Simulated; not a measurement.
# Y (100): surface energy and levels

This session takes Y and sets out to compute energy, relaxation and work function or band edges of the (100) face.

Method: DFT PBEsol, scalar-relativistic, plane waves, PAW.

3 further runs of the same task are left out: 1 that didn't finish, 2 set aside as unsound or not needed.

## Step 1: The system as given

Symmetry: P6_3/mmc, No. 194, hexagonal system. The conventional cell has a = 3.598 Å, b = 3.598 Å, c = 5.586 Å, α = 90.00°, β = 90.00°, γ = 120.00°. Around Y (site symmetry -6m2) lie 12 Y at 3.48 to 3.60 Å.

Structure file:

```xyz
2
Lattice="3.5975 0.0000 0.0000 -1.7988 3.1155 0.0000 0.0000 0.0000 5.5858" Properties=species:S:1:pos:R:3 pbc="T T T"
Y     0.0000    2.0770    1.3964
Y     1.7988    1.0385    4.1893
```

This cell was relaxed beforehand with the same method: volume 31.30 Å³/atom, gap on the mesh none (metal).

## Step 2: Bulk reference on the slab's mesh

input.yaml reads:

```yaml
crystal:
  lattice:
    - [3.5975166209, 0.0, 0.0]
    - [0.0, 5.5857601119, 0.0]
    - [1.7987583105, 0.0, 3.1155407843]
  atoms:
    - { symbol: "Y", position: [0.3333333333, 0.75, 0.3333333333] }
    - { symbol: "Y", position: [0.6666666667, 0.25, 0.6666666667] }
basis:
  ecutwfc: 420
kpoints:
  mp_grid: { grid: [10, 6, 11] }
hamiltonian:
  xc: pbesol
scf:
  occupations: { method: gaussian, width: 0.1 }
output:
  forces: true
  stress: true
  eigenvalues: true
```

Launch:

```bash
$ dft run input.yaml --threads 1 --pin off --max-ram 3072MiB --backend cpu --events-out ev --progress --plain --runs-dir out
```

The log of the run, shortened:

```text
[...]
SCF converged after 6 iterations
Free energy (F): -7590.157444 eV
[...]
E sigma→0 (E₀):  -7590.149963 eV
Entropy (-TS):   -0.014962 eV (-7.481 meV/atom)
Fermi energy:    9.775667 eV
[...]
--- Forces (eV/Å), atoms counted from 1 ---
  atom   1  Y      0.00094037     0.00000000    -0.00587069
  atom   2  Y     -0.00094037     0.00000000     0.00587069
[...]
--- Stress (GPa, compression-positive) ---
        0.116252       0.000000       0.010504
        0.000000      -0.201643       0.000000
        0.010504       0.000000       0.051002
  P = ⅓ Tr σ = -0.0115 GPa (-0.115 kbar)
--- Band table (eV; the first three rows and the last of 224) ---
  k-point 0: bands = ["-32.6791", "-32.5835", "-13.0637", "-12.4997", "-12.4993", "-12.3891", "-12.3886", "-12.3410", "5.0368", "7.8487", "10.8856", "11.5304", "11.5304", "11.9442", "12.1952"]
[...]
```

It took 4.1 s on 1 thread of Intel Xeon 6975P-C (Granite Rapids), shared host; peak memory 0.5 GiB.

## Step 3: A run with other settings

Edit input.yaml of step 2 so:

```diff
@@ -16,5 +16,9 @@
   occupations: { method: gaussian, width: 0.1 }
+  max_iter: 80
 output:
   forces: true
+  eigenvalues: true
   stress: true
-  eigenvalues: true
+magnetization:
+  spin_polarized: true
+  initial_magnetization: 7
```

Launch:

```bash
$ dft run input.yaml --threads 1 --pin off --max-ram 3072MiB --backend cpu --events-out ev --progress --plain --runs-dir out
```

The log of the run, shortened:

```text
Warning: crystal.symmetry: narrowed to the stabiliser of the k-point mesh — unitary ops 24 → 4; excluded 20 operations that carry a point of the 10×6×11 mesh (shift [0, 0, 0]) off the mesh (the run samples exactly the mesh kpoints.mp_grid names, as under crystal.symmetry.detect: false, [...]
Warning: where an SCF of this run starts from atoms to list the orders of its open shells, Y (sites 0, 1, from 0) starts with 1.00 μB on its 4d shell, in the place of the 3.50 μB that the deck gives it: its open shells can hold no more by Hund's first rule. To start from spheres of the [...]
Warning: RAYON_NUM_THREADS=1 ignored (pool sized by the plan → 1); use --threads N
[...]
Pseudopotentials: kind: paw
Pseudopotential: Y, paw, valence charge 11, recommended cutoff 420 eV (normal), Y.paw
Functional definition: PBEsol
[...]
Crystal: 2 atoms, lattice volume = 62.606 Å³
[...]
WARN: the starting moments were not kept: the SCF closed with an absolute magnetisation of 1.0e-6 μB, where they sum to 7 μB in size (2 sites). That is at most 0.1 of that sum. Measured as dr2_m measures the in/out step, that magnetisation stands 5.7e-14 eV from none, at or under the [...]
Spin contamination: 0.0000 ħ² per cell (⟨S²⟩ above its minimum at these occupations)
Per-site moments (μB) at R_I (Å): [(-2.8131298495185046e-7, 1.4357264394779885), (-2.813129851050102e-7, 1.4357264394779885)]
Free energy (F): -7590.157444 eV
[...]
E sigma→0 (E₀):  -7590.149963 eV
Entropy (-TS):   -0.014962 eV (-7.481 meV/atom)
Fermi energy:    9.775679 eV
[...]
--- Forces (eV/Å), atoms counted from 1 ---
  atom   1  Y      0.00094044     0.00000000    -0.00587084
  atom   2  Y     -0.00094044     0.00000000     0.00587084
[...]
--- Stress (GPa, compression-positive) ---
        0.116298       0.000000       0.010502
        0.000000      -0.201625       0.000000
        0.010502       0.000000       0.051049
  P = ⅓ Tr σ = -0.0114 GPa (-0.114 kbar)
--- Band table (eV; the first three rows and the last of 448) ---
  k-point 0 ↑: bands = ["-32.6791", "-32.5834", "-13.0636", "-12.4996", "-12.4992", "-12.3890", "-12.3886", "-12.3409", "5.0368", "7.8487", "10.8856", "11.5304", "11.5305", "11.9443", "12.1952", "12.1952", "12.5908", "12.5912", "14.6751"]
[...]
```

It took 21 s on 1 thread of Intel Xeon 6975P-C (Granite Rapids), shared host; peak memory 0.69 GiB.

## Step 4: A look at that input

This run ends as converged, with warnings (given moment on shells, seeded moment not kept, symmetry narrowed by mesh). Its log warns: «crystal.symmetry: narrowed to the stabiliser of the k-point mesh — unitary ops 24 → 4; excluded 20 operations that carry a point of the 10×6×11 mesh (shift [0, 0 ...»

In the input, magnetization.spin_polarized is true; magnetization.initial_magnetization is 7. What could go wrong: unrealistic starting moment. The run ends with a total moment of 0.00 μB. Here it did no harm, as the sound run's energy shows (within 1 meV an atom).

To undo it: delete magnetization.spin_polarized and magnetization.initial_magnetization (the default then holds).

```csv
run,ending,energy change,pressure (GPa),gap (eV),force (eV/Å),cycles,time
step 2,converged,0,0.0,0.00,0.01,6,4.1 s
altered,converged,0.0 meV/atom,0.0,0.00,0.01,15,21 s
```

With the changed spin polarisation the energy stays within 0.5 meV/atom: no moment survives, so both runs end on the same non-magnetic state.

Bulk reference and slab share their plane, in-plane mesh and smearing. Its energy with the smearing taken to zero: -3795.0750 eV/atom.

## Step 5: The (100) slab

Planes are indexed in the bulk's conventional cell (P6_3/mmc (No. 194)), a = 3.598 Å, b = 3.598 Å, c = 5.586 Å, α = 90.00°, β = 90.00°, γ = 120.00°.

Cut from the relaxed bulk: a (100) slab, 11.4 Å thick as cut, with 15 Å of vacuum; its outer planes are Y (top) and Y (bottom).

The slab as cut. Its planes from the bottom up:

```csv
plane,atoms per cell,height over the lowest (Å)
1,Y,0.00
2,Y,2.08
3,Y,3.12
4,Y,5.19
5,Y,6.23
6,Y,8.31
7,Y,9.35
8,Y,11.42
```

## Step 6: Single point on the unrelaxed (100) slab

A dipole layer in the vacuum cancels the field that periodic copies would set up if the slab's two faces differ.

input.yaml reads:

```yaml
crystal:
  lattice:
    - [3.5975166209, 0.0, 0.0]
    - [0.0, 5.5857601119, 0.0]
    - [0.0, 0.0, 26.4236495423]
  atoms:
    - { symbol: "Y", position: [0.0, 0.25, 0.2838366437] }
    - { symbol: "Y", position: [0.0, 0.75, 0.3624415005] }
    - { symbol: "Y", position: [0.5, 0.25, 0.4017439289] }
    - { symbol: "Y", position: [0.5, 0.75, 0.4803487858] }
    - { symbol: "Y", position: [0.0, 0.25, 0.5196512142] }
    - { symbol: "Y", position: [0.0, 0.75, 0.5982560711] }
    - { symbol: "Y", position: [0.5, 0.25, 0.6375584995] }
    - { symbol: "Y", position: [0.5, 0.75, 0.7161633563] }
basis:
  ecutwfc: 420
kpoints:
  mp_grid: { grid: [10, 6, 1] }
hamiltonian:
  xc: pbesol
scf:
  occupations: { method: gaussian, width: 0.1 }
output:
  forces: true
  stress: true
  eigenvalues: true
  write_density: true
  write_potential: true
  elf: true
  volumetric_format: npy
efield:
  axis: 3
  dipole_correction: true
  ramp_width: 0.04
```

Launch:

```bash
$ dft run input.yaml --threads 1 --pin off --max-ram 3072MiB --backend cpu --events-out ev --progress --plain --runs-dir out
```

The log of the run:

```text
Warning: RAYON_NUM_THREADS=1 ignored (pool sized by the plan → 1); use --threads N
Engine: dft, x86_64-unknown-linux-gnu
[... 3 set-up lines as earlier in the session ...]
  exchange = pbesol_x
  correlation = pbesol_c
Crystal: 8 atoms, lattice volume = 530.980 Å³
Basis set: ecut = 420 eV, 10319 PW (Γ), exchange–correlation on 50×80×360 points (8 copies of the dense FFT grid, shifted against one another)
Bands: 53, of which v1, the nominal top of the filled ones, is band 44 counted from 1 (43 counted from 0)
Symmetry: 4 space group operations
k-points: 24 of 60
Non-local potential: Y, projectors of the file, l = 0: 3, l = 1: 2, l = 2: 2, l = 3: 1
PAW form: soft (Blöchl's): semilocal exchange-correlation on the pseudo side does not see the compensation charge
PAW frozen core: Y, regenerated for the run's functional, and the local potential with it (the file was generated under x = pbe(κ = 0.804, μ = 0.2195149727645171), c = pbe(β = 0.06672455060314922))
PAW one-centre angular grid: Y, 590 points (default); XC on 64 Gauss nodes
Initial density: superposition of atomic densities (neutral atoms: chi_scale 0, normalization atom), corrected by the library's trained network
Initial wavefunctions: pseudopotential atomic-orbital guess
Functional: x = pbesol(κ = 0.804, μ = 0.12345679012345678), c = pbesol(β = 0.046)
SCF iter   1: F=—  HF=-30357.066672 eV  |F-HF|=—  |Δ(HF+E_count)|=         —  Δρ=5.42e-3  dr2=4.67e0  ethr=1.77e-3  p=0.000 e·Å  D=2.58e-15 V/Å  ΔV_dip=-0.00 eV  dr2_dipole=5.73e-6  V_vac-E_F(+/−)=2.74/2.74 eV  ⟨swp⟩=9.3  Hψ=5719  notcnv=0
efield: sawtooth ramp at fractional position 0.9800 (placed from the atoms, in the widest stretch of the axis that holds none; the zero of the levels goes with the place), width 0.0400; the density the first Hamiltonian is built on has a dipole p = 0.000 e·Å; the dipole correction subtracts the counter field D = 2.58e-15 V/Å, which shifts the + side's vacuum level by -0.00 eV against the − side's; the planar-averaged density in the ramp window peaks in size at 7.2e-6 e/Å³
preconditioner: auto → LDOS  [metal: Δε(μ)=0.002 eV  Ē_g=1.778 eV  σ=0.100 eV  W_gap=0.01  n_scr=64 (ndim 8)  ℏωp=7.9 eV  f_vac=0.425  D(μ)=18.34/eV (n_scr^D=150)  β→1.0]
SCF iter   2: F=—  HF=-30356.975479 eV  |F-HF|=—  |Δ(HF+E_count)|=   9.12e-2  Δρ=1.73e-3  dr2=2.35e-2  ethr=1.77e-3  p=0.000 e·Å  D=5.64e-6 V/Å  ΔV_dip=-0.00 eV  dr2_dipole=2.48e-5  V_vac-E_F(+/−)=2.84/2.84 eV  ⟨swp⟩=1.3  Hψ=1475  notcnv=0  defer=3
SCF iter   3: F=—  HF=-30356.978141 eV  |F-HF|=—  |Δ(HF+E_count)|=   2.66e-3  Δρ=8.43e-4  dr2=3.69e-2  ethr=2.67e-5  p=-0.000 e·Å  D=-1.44e-5 V/Å  ΔV_dip=0.00 eV  dr2_dipole=6.68e-7  V_vac-E_F(+/−)=2.84/2.84 eV  ⟨swp⟩=2.5  Hψ=2382  notcnv=0  defer=8
SCF iter   4: F=—  HF=-30356.976963 eV  |F-HF|=—  |Δ(HF+E_count)|=   1.18e-3  Δρ=2.63e-4  dr2=1.25e-3  ethr=2.67e-5  p=0.000 e·Å  D=1.66e-5 V/Å  ΔV_dip=-0.00 eV  dr2_dipole=1.01e-7  V_vac-E_F(+/−)=2.85/2.85 eV  ⟨swp⟩=2.1  Hψ=1461  notcnv=0  defer=8
SCF iter   5: F=—  HF=-30356.977136 eV  |F-HF|=—  |Δ(HF+E_count)|=   1.73e-4  Δρ=1.14e-4  dr2=2.44e-4  ethr=1.42e-6  p=0.000 e·Å  D=6.66e-6 V/Å  ΔV_dip=-0.00 eV  dr2_dipole=3.14e-9  V_vac-E_F(+/−)=2.85/2.85 eV  ⟨swp⟩=2.1  Hψ=2137  notcnv=0  defer=8
SCF iter   6: F=—  HF=-30356.977155 eV  |F-HF|=—  |Δ(HF+E_count)|=   1.85e-5  Δρ=3.92e-5  dr2=1.74e-5  ethr=2.77e-7  p=0.000 e·Å  D=1.09e-5 V/Å  ΔV_dip=-0.00 eV  dr2_dipole=2.40e-11  V_vac-E_F(+/−)=2.85/2.85 eV  ⟨swp⟩=2.2  Hψ=1950  notcnv=0  defer=8
SCF iter   7: F=—  HF=-30356.976748 eV  |F-HF|=—  |Δ(HF+E_count)|=   4.06e-4  Δρ=1.28e-5  dr2=1.67e-6  ethr=1.98e-8  p=0.000 e·Å  D=6.17e-6 V/Å  ΔV_dip=-0.00 eV  dr2_dipole=8.27e-9  V_vac-E_F(+/−)=2.85/2.85 eV  ⟨swp⟩=2.4  Hψ=2222  notcnv=0  defer=5
SCF iter   8: F=—  HF=-30356.976749 eV  |F-HF|=—  |Δ(HF+E_count)|=   8.67e-7  Δρ=4.53e-6  dr2=3.57e-7  ethr=1.90e-9  p=0.000 e·Å  D=4.45e-6 V/Å  ΔV_dip=-0.00 eV  dr2_dipole=2.92e-9  V_vac-E_F(+/−)=2.85/2.85 eV  ⟨swp⟩=2.9  Hψ=2329  notcnv=0  defer=5
SCF iter   9: F=-30356.976749 eV  HF=-30356.976749 eV  |F-HF|=8.38e-9  |Δ(HF+E_count)|=   5.12e-8  Δρ=1.69e-6  dr2=4.57e-8  ethr=1.14e-10  p=0.000 e·Å  D=2.70e-6 V/Å  ΔV_dip=-0.00 eV  dr2_dipole=5.19e-10  V_vac-E_F(+/−)=2.85/2.85 eV  ⟨swp⟩=25.3  Hψ=10698  notcnv=0
SCF 1 converged in 9 iterations: F = -30356.976749 eV  dr2 = 4.57e-8
WARN: The output density's exchange-correlation potential varies sharply where the density is thin. Do not read a vacuum level from v_tot or v_xc, or from such a field of the output density. On a cell that repeats whose density bears no net charge and no dipole along the vacuum's axis use v_es (v_loc + v_h of the components); under efield.dipole_correction with no amplitude use v_es + v_field, which holds any external_charges[].barrier, or the levels of the report's work_function block, which leave it out; under a non-zero efield.amplitude the vacuum is tilted and has no level; on a cell that repeats and bears such a dipole with no correction it is tilted too, and efield.dipole_correction with no amplitude gives each side of its ramp a level where efield: is served; in a cell that repeats whose density bears a net charge (total_charge, or a fill off its count) it is curved and has none; of a slab under crystal.periodic whose density bears no net charge use v_es, which has a level on each side, short of where the two are joined; of another it falls or rises all the way out and has none; of a slab beside external_charges read slab_vacuum_level instead, which it has where they leave it neutral. The grid or the basis barely resolves most such structure, and the values can differ between equally converged runs; as a rule a tighter scf.convergence.dr2_threshold does not remove it. Where the density itself ripples (under the LDA too) a higher basis.ecutwfc lessens it. The files hold the spikes' plane waves up to the density's cutoff. Files: v_tot_of_output_density and the like, and their columns of v_z.tsv (output.write_potential); v_xc_of_output_density and the like, and their columns of v_comp_z.tsv (output.write_potential_components). Measured: with its Gaussian average of σ = 0.25 Å subtracted twice, the exchange-correlation potential is over 0.1 eV at 8333 of the grid points where the equally averaged density (valence and model cores) is under 1e-3 e/Å³, and 0.886 eV at the most among them, at an averaged density of 4.4e-7 e/Å³. The input density's (outcome.potential() and, of a run that writes arrays, v_tot and v_xc) is over 0.1 eV, so measured, at 950 points of its own thin density, 0.529 eV at the most. See output.write_potential in the manual, Limitations
SCF converged after 9 iterations
Free energy (F): -30356.976749 eV
Harris-Foulkes:  -30356.976749 eV  (|F-HF|=8.38e-9)
Internal energy: -30356.883322 eV  (E = F + TS)
E sigma→0 (E₀):  -30356.930035 eV
Entropy (-TS):   -0.093428 eV (-11.678 meV/atom)
Fermi energy:    3.203319 eV
Dipole field:    D = -0.000016 V/Å  (p = -0.000047 e·Å, saw-weighted, corrected)
Work function:   Φ+ = 2.8532 eV   Φ− = 2.8528 eV
Levels:          The Fermi level and band energies are counted from a zero that moves with the ramp; work functions are not
--- Per-component energies (eV) ---
  E_band       = -1520.035594
  E_kinetic    = 2430.953571
  E_local      = -46731.239461  (includes V_loc(G=0)·N_el)
  E_nonlocal   = 415.415081
  E_hartree    = 22188.699995
  E_xc         = -1365.907994
  E_vxc        = -1575.010395  (∫ρ·V_xc dr)
  E_paw        = -22187.735183  (= ΣΔE_a)
  E_vpaw       = -437.566509  (= ΣTr[D̂ρ^β])
  E_aug_tail   = 0.000019  (compensation charges beyond the density's cutoff)
  E_efield     = 0.000000  (sawtooth field / dipole correction)
  E_vefield    = 0.000000  (∫n·V_field dr)
  E_ewald      = 14891.740468
  E_core_change = 1.190182  (= ΣΔE_core)
  E_smearing   = -0.093428  (= −TS)
  E_closure    = 0.000000  (closes the sum)
  Σ components = -30356.976749   (vs F -30356.976749, Δ=0.00e0)
--- Forces (eV/Å), atoms counted from 1 ---
  atom   1  Y      0.00000000     0.00000000     0.54167449
  atom   2  Y      0.00000000     0.00000000    -0.08416474
  atom   3  Y      0.00000000     0.00000000    -0.39030002
  atom   4  Y      0.00000000     0.00000000    -0.13018224
  atom   5  Y      0.00000000     0.00000000     0.13018443
  atom   6  Y      0.00000000     0.00000000     0.39030195
  atom   7  Y      0.00000000     0.00000000     0.08416802
  atom   8  Y      0.00000000     0.00000000    -0.54168761
  max |Σ_I F_I| component: 5.72e-6 eV/Å
--- Stress (GPa, compression-positive) ---
       -1.268891       0.000000       0.000000
        0.000000      -0.876738       0.000000
        0.000000       0.000000      -1.030154
  P = ⅓ Tr σ = -1.0586 GPa (-10.586 kbar)
--- Band table (eV; the first three rows and the last of 24) ---
  k-point 0: bands = ["-40.3339", "-40.3339", "-39.3948", "-39.3944", "-39.2117", "-39.1443", "-39.0661", "-39.0618", "-20.3778", "-20.3776", "-20.3713", "-20.3712", "-20.0991", "-20.0991", "-19.6018", "-19.5435", "-19.5191", "-19.5060", "-19.4385", "-19.2983", "-19.2614", "-19.2542", "-19.2059", "-19.1282", "-19.0848", "-19.0758", "-18.9835", "-18.9803", "-18.9785", "-18.9342", "-18.9302", "-18.9140", "-1.2604", "-0.5775", "0.2995", "1.2053", "1.5525", "1.6633", "2.0835", "2.1956", "2.5035", "2.9574", "2.9790", "3.0558", "3.2557", "3.5290", "3.7383", "3.7920", "3.8789", "4.0380", "4.5855", "4.7632", "4.8345"]
  k-point 1: bands = ["-40.3338", "-40.3338", "-39.3941", "-39.3937", "-39.2071", "-39.1485", "-39.0670", "-39.0631", "-20.3811", "-20.3809", "-20.3694", "-20.3693", "-20.0990", "-20.0990", "-19.5749", "-19.5530", "-19.5282", "-19.4807", "-19.4355", "-19.2620", "-19.2563", "-19.2502", "-19.2486", "-19.1195", "-19.0883", "-19.0417", "-19.0295", "-18.9941", "-18.9548", "-18.9516", "-18.9380", "-18.9347", "-1.0732", "-0.4136", "0.4124", "1.2269", "1.4646", "1.5694", "2.0186", "2.1968", "2.7209", "2.8551", "3.0321", "3.0868", "3.2722", "3.3133", "3.7504", "3.8071", "3.8967", "3.9225", "4.5218", "4.7596", "4.7993"]
  k-point 2: bands = ["-40.3337", "-40.3337", "-39.3926", "-39.3924", "-39.1943", "-39.1602", "-39.0686", "-39.0660", "-20.3849", "-20.3848", "-20.3685", "-20.3684", "-20.0987", "-20.0987", "-19.5644", "-19.5561", "-19.4638", "-19.4475", "-19.4323", "-19.3141", "-19.2454", "-19.2421", "-19.2077", "-19.0950", "-19.0837", "-19.0662", "-19.0542", "-19.0225", "-18.9995", "-18.9636", "-18.9460", "-18.9442", "-0.5460", "0.0502", "0.7255", "0.9725", "1.3548", "1.4538", "1.6037", "1.8815", "2.9583", "3.0042", "3.1705", "3.1937", "3.2966", "3.3110", "3.6221", "3.7963", "3.9729", "4.0518", "4.3477", "4.3952", "4.5248"]
  k-point 23: bands = ["-40.3137", "-40.3137", "-39.3705", "-39.3705", "-39.1552", "-39.1552", "-39.0482", "-39.0482", "-20.3752", "-20.3752", "-20.3539", "-20.3539", "-20.3395", "-20.3395", "-19.6164", "-19.6164", "-19.5357", "-19.5357", "-19.4936", "-19.4936", "-19.4070", "-19.4070", "-19.2226", "-19.2226", "-19.1055", "-19.1055", "-19.1025", "-19.1025", "-19.0097", "-19.0097", "-19.0081", "-19.0081", "1.6461", "1.6461", "1.6751", "1.6751", "1.9145", "1.9145", "2.5385", "2.5385", "2.9056", "2.9056", "3.3443", "3.3443", "3.4159", "3.4159", "3.5179", "3.5179", "3.9877", "3.9877", "4.0711", "4.0711", "4.3488"]
```

Run time: 40 s. Hardware: 1 thread of Intel Xeon 6975P-C (Granite Rapids), shared host; peak memory 0.87 GiB.

Read from this run: work function 2.85 eV.

Density in a lattice plane of the grid's cell (edges 3.60 and 26.42 Å, at 0.250 of the third edge), which holds Y.

Values in e/Å³, 12 rows by 6 columns:
```
0.00 0.00 0.00 0.00 0.00 0.00
0.00 0.00 0.00 0.00 0.00 0.00
0.01 0.01 0.02 0.02 0.02 0.01
0.07 0.10 0.63 1.58 0.63 0.10
0.12 0.11 0.11 0.12 0.11 0.11
3.07 1.39 0.17 0.11 0.17 1.39
0.09 0.17 1.85 3.49 1.85 0.17
0.20 0.15 0.10 0.09 0.10 0.15
0.99 0.39 0.08 0.06 0.08 0.39
0.00 0.00 0.00 0.00 0.00 0.00
0.00 0.00 0.00 0.00 0.00 0.00
0.00 0.00 0.00 0.00 0.00 0.00
```
Columns run along the first of these edges and rows up along the second, over one cell in 6 and 12 even steps from the bottom left corner. Atoms in the plane (fractional): Y at (0.00, 0.28), Y at (0.50, 0.40), Y at (0.00, 0.52), Y at (0.50, 0.64).

ELF in the same plane.

Ten even steps from '0' (0.00) to '9' (0.85):
```
000000
000000
000000
111111
334443
431113
219791
832523
951415
991519
321112
219491
751115
991419
851415
112221
000000
000000
000000
000000
```
Columns run along the first of these edges and rows up along the second, over one cell in 6 and 20 even steps from the bottom left corner. Atoms in the plane (fractional): Y at (0.00, 0.28), Y at (0.50, 0.40), Y at (0.00, 0.52), Y at (0.50, 0.64).

Both are smooth fields of the valence electrons: close to the nuclei they are not physical.

Maxima of ELF outside the ion cores: 0.79 between the atoms, 2.4 Å from Y; 0.46 outside the outer layer, 2.3 Å from Y.

## Step 7: Changing settings: dispersion d3bj, chi_scale 0.3

Edit input.yaml of step 6 so:

```diff
@@ -20,12 +20,10 @@
   xc: pbesol
+  dispersion: d3bj
 scf:
   occupations: { method: gaussian, width: 0.1 }
+  initial_density: { chi_scale: 0.3 }
 output:
   forces: true
+  eigenvalues: true
   stress: true
-  eigenvalues: true
-  write_density: true
-  write_potential: true
-  elf: true
-  volumetric_format: npy
 efield:
```

Launch:

```bash
$ dft run input.yaml --threads 1 --pin off --max-ram 3072MiB --backend cpu --events-out ev --progress --plain --runs-dir out
```

The log of the run, shortened:

```text
Warning: RAYON_NUM_THREADS=1 ignored (pool sized by the plan → 1); use --threads N
[...]
[... 3 set-up lines as earlier in the session ...]
[...]
Crystal: 8 atoms, lattice volume = 530.980 Å³
Basis set: ecut = 420 eV, 10319 PW (Γ), exchange–correlation on 50×80×360 points (8 copies of the dense FFT grid, shifted against one another)
[...]
  atom   5  Y      0.00000000     0.00000000     0.11850598
  atom   6  Y      0.00000000     0.00000000     0.33887999
  atom   7  Y      0.00000000     0.00000000     0.01670373
  atom   8  Y      0.00000000     0.00000000    -0.61935470
[...]
--- Stress (GPa, compression-positive) ---
       -2.007746       0.000000       0.000000
        0.000000      -1.623079       0.000000
        0.000000       0.000000      -1.539670
  P = ⅓ Tr σ = -1.7235 GPa (-17.235 kbar)
--- Band table (eV; the first three rows and the last of 24) ---
[...]
```

Run time: 43 s. Hardware: 1 thread of Intel Xeon 6975P-C (Granite Rapids), shared host; peak memory 0.85 GiB.

```csv
run,ending,energy change,gap (eV),force (eV/Å),cycles,time
step 6,converged,0,0.00,0.54,9,40 s
variant,converged,-294.2 meV/atom (offset of the dispersion model),0.00,0.62,12,43 s
```

Changing the dispersion term and start moves the energy by -294.2 meV/atom, and the largest force goes from 0.54 to 0.62 eV/Å. The dispersion term adds attraction between atoms.

(Continued in part 2 of 2.)
